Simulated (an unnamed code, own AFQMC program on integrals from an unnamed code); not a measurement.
# ZrSi+ (octet): AFQMC on the coupled-cluster ladder, def2-TZVP, part 2 of 2

unnamed code, Gaussian basis, and an in-house AFQMC program on its integrals; all values are calculated; def2-TZVP, frozen cores.

## Step 12: CCSDT(Q) on UHF

in.yaml reads:

```yaml
crystal:
  periodic: [false, false, false]
  atoms:
    - {symbol: Zr, position_ang: [0.000000, 0.000000, 0.000000]}
    - {symbol: Si, position_ang: [0.000000, 0.000000, 2.521600]}
basis:
  gaussian: {orbitals: def2-TZVP}
total_charge: 1
magnetization: {spin_polarized: true, initial_magnetization: 7}
correlation: {method: ccsdt_q, electrons: outside_noble_gas}
```

Run with:

```console
$ dft run in.yaml --threads 1 --pin off --events-out ev --progress --plain --max-ram 24576MiB --backend cuda --devices 0, --max-vram 18GiB
```

Standard output, cut to the lines that bear on the results:

```text
Functional definition: HF
  name "HF"
  cite "Fock, Z. Phys. 61, 126 (1930) doi:10.1007/BF01340294"
  parent pbe
[...]
1028 factors; integrals over basis functions are off by at most 2.0e-7 eV
[...]
mean field -9115.35730641 eV, -334.9832023995 hartree, gradient 5.9e-6 eV, S^2 15.754513; 37 other end points of the search recorded, 0 dependent functions left out
determinant -9115.35730641 eV, -334.9832023995 hartree, with singles and doubles -9116.92385429 eV, -335.0407719721 hartree
determinant -9115.27201855 eV, -334.9800681283 hartree, with singles and doubles -9116.85433553 eV, -335.0382172047 hartree
determinant -9115.24615505 eV, -334.9791176623 hartree, with singles and doubles -9116.84145925 eV, -335.0377440103 hartree
determinant -9115.11261259 eV, -334.9742100675 hartree, with singles and doubles -9116.78673394 eV, -335.0357328922 hartree
[...]
determinant -9115.27201855 eV, -334.9800681283 hartree, with singles and doubles -9116.87179468 eV, -335.0388588169 hartree
determinant -9115.24615505 eV, -334.9791176623 hartree, with singles and doubles -9116.85959667 eV, -335.0384105483 hartree
determinant -9115.11261259 eV, -334.9742100675 hartree, with singles and doubles -9116.80504871 eV, -335.0364059477 hartree
9 core orbitals not correlated: weight in the atoms' cores, before any rotation towards them, 0.996 or more for the frozen orbitals, at most 0.002 for the correlated occupied ones
reference -9115.35730641 eV, -334.9832023995 hartree; 7, 0 occupied and 61, 68 virtual orbitals, 1028 factors
second order -1.18716716 eV of doubles, -0.00000000 eV of singles
cycle   1  -1.45532319 eV  change   -2.7e-1 eV  update   5.1e-2
[...]
cycle  35  -1.62979179 eV  change    5.3e-8 eV  update   8.1e-7
perturbative correction -0.00089375 eV, -0.0000328447 hartree
Total energy: -9116.98799195 eV, -335.0431289876 hartree
```

It took 34 s on 1 × NVIDIA H100 80GB HBM3 with 1 thread of AMD EPYC 7R13 (Zen 3), shared host; peak host memory 1.7 GiB.

From the report: ⟨S²⟩ of the determinant 15.755 (pure octet: 15.75); correlation -1.6307 eV; T1 0.016; largest double amplitude 0.08.

## Step 13: Phaseless AFQMC, CISD trial on UHF

It reads the integrals that the CCSD(T) run on this determinant wrote.

Run with:

```console
$ afqmc ham --method phaseless --trial cisd --walkers 3800 --populations 20 --least-time 60 --time-step 0.005 --steps-per-block 50 --equilibration-blocks 40 --max-blocks 4000 --target-error 0.00016 --factor-cut 1e-05 --start spin_pure --seed 8244 --release-times 0.24,0.51,0.99,1.62,2.4 --release-step 0.03 --release-every 3 --taylor-order 6
```

Standard output:

```text
orbitals 68  electrons 7 0  factors 515 of 584
reference energy -334.98320182 Eh
CCSD correlation -0.05802849 Eh in 18 cycles, weight of the determinant in the CISD state 0.9458
energy of the start -335.041229 Eh
 block  time / (1/Eh)  mean weight  energy / Eh
     1     0.250  0.9998  -335.041098
     2     0.500  0.9998  -335.041234
     3     0.750  1.0000  -335.041475
     4     1.000  1.0000  -335.041698
     5     1.250  0.9999  -335.041910
     6     1.500  1.0000  -335.042065
     7     1.750  1.0001  -335.042240
     8     2.000  0.9999  -335.042322
     9     2.250  0.9999  -335.042442
    10     2.500  1.0000  -335.042518
    11     2.750  1.0000  -335.042584
    13     3.250  1.0001  -335.042680
    15     3.750  1.0000  -335.042679
    17     4.250  0.9999  -335.042689
    19     4.750  1.0001  -335.042776
    21     5.250  0.9999  -335.042841
    23     5.750  1.0000  -335.042859
    25     6.250  1.0000  -335.042845
    27     6.750  1.0000  -335.042863
    29     7.250  0.9998  -335.042733
    31     7.750  0.9998  -335.042921
    33     8.250  0.9996  -335.042822
    35     8.750  0.9998  -335.042960
    37     9.250  0.9999  -335.042910
    39     9.750  1.0000  -335.043869
    41    10.250  0.9999  -335.042760
    43    10.750  1.0001  -335.042757
    45    11.250  0.9998  -335.042774
    47    11.750  1.0000  -335.042827
    49    12.250  1.0000  -335.042842
    51    12.750  0.9998  -335.042846
    53    13.250  1.0000  -335.042679
    55    13.750  1.0000  -335.042692
    57    14.250  0.9998  -335.042674
    59    14.750  0.9998  -335.042753
    61    15.250  0.9998  -335.038878
    63    15.750  0.9998  -335.042781
    65    16.250  0.9996  -335.042909
    67    16.750  1.0002  -335.042831
    69    17.250  0.9996  -335.042708
    71    17.750  0.9996  -335.042896
    73    18.250  0.9999  -335.042843
    75    18.750  0.9997  -335.042713
    77    19.250  1.0002  -335.042697
    79    19.750  0.9997  -335.042882
    81    20.250  0.9998  -335.042677
    83    20.750  0.9999  -335.042846
    85    21.250  0.9994  -335.042855
    87    21.750  0.9999  -335.042868
    89    22.250  1.0002  -335.042735
error from the spread of 20 populations
released: time / (1/Eh)  energy / Eh  error  mean overlap
  0.24  -335.042831  0.000038  1.0009
  0.51  -335.042993  0.000102  1.0011
  0.99  -335.042990  0.000074  1.0009
  1.62  -335.043037  0.000072  1.0013
  2.40  -335.044173  0.001113  0.9935
energy -335.042706 +/- 0.000092 Eh
```

Energy -9116.9765 ± 0.0025 eV. Caveats: constraint bias not in the error.

## Step 14: All levels side by side

On the ROHF determinant, counted from CCSDT(Q) (a yardstick, not exact):

| level | energy (eV) | from CCSDT(Q) (kJ/mol) | statistical error (kJ/mol) |
| --- | --- | --- | --- |
| HF | -9115.2450 | +158.9 |  |
| MP2 | -9116.4401 | +43.6 |  |
| CCSD | -9116.8350 | +5.5 |  |
| CCSD(T) | -9116.8728 | +1.9 |  |
| CCSDT(Q) | -9116.8922 | 0.0 |  |
| Phaseless AFQMC, CISD trial, step 0.005, 3800 walkers | -9116.8778 | +1.4 | 0.1 |

On the UHF determinant, counted from CCSDT(Q) (a yardstick, not exact):

| level | energy (eV) | from CCSDT(Q) (kJ/mol) | statistical error (kJ/mol) |
| --- | --- | --- | --- |
| HF | -9115.3573 | +157.3 |  |
| MP2 | -9116.5445 | +42.8 |  |
| CCSD | -9116.9363 | +5.0 |  |
| CCSD(T) | -9116.9734 | +1.4 |  |
| CCSDT(Q) | -9116.9880 | 0.0 |  |
| Phaseless AFQMC, CISD trial, step 0.005, 3800 walkers | -9116.9765 | +1.1 | 0.2 |

The functionals' totals stand on their own zeros and serve differences with other points: PBE -9136.151 eV; r2SCAN -9140.544 eV; PBE0 -9136.569 eV; B3LYP -9140.437 eV; wB97M-V -9136.759 eV; B2PLYP -9132.128 eV.

## Step 15: Results

What follows sums up all 2 parts.

```
                                         quantity              value
                    CCSD(T) on ROHF from CCSDT(Q)        +1.9 kJ/mol
Phaseless AFQMC, CISD trial on ROHF from CCSDT(Q)  +1.4 ± 0.1 kJ/mol
                     CCSD(T) on UHF from CCSDT(Q)        +1.4 kJ/mol
 Phaseless AFQMC, CISD trial on UHF from CCSDT(Q)  +1.1 ± 0.2 kJ/mol
```

What this shows: On ROHF the phaseless walk with the CISD trial lies +1.4 kJ/mol from CCSDT(Q), 14 times its error bar. On UHF the phaseless walk with the CISD trial lies +1.1 kJ/mol from CCSDT(Q), 5 times its error bar. Error bars are statistical and leave out the constraint, the time step and what remains of the start. Zr carries a core potential, and spin-orbit coupling is left out.
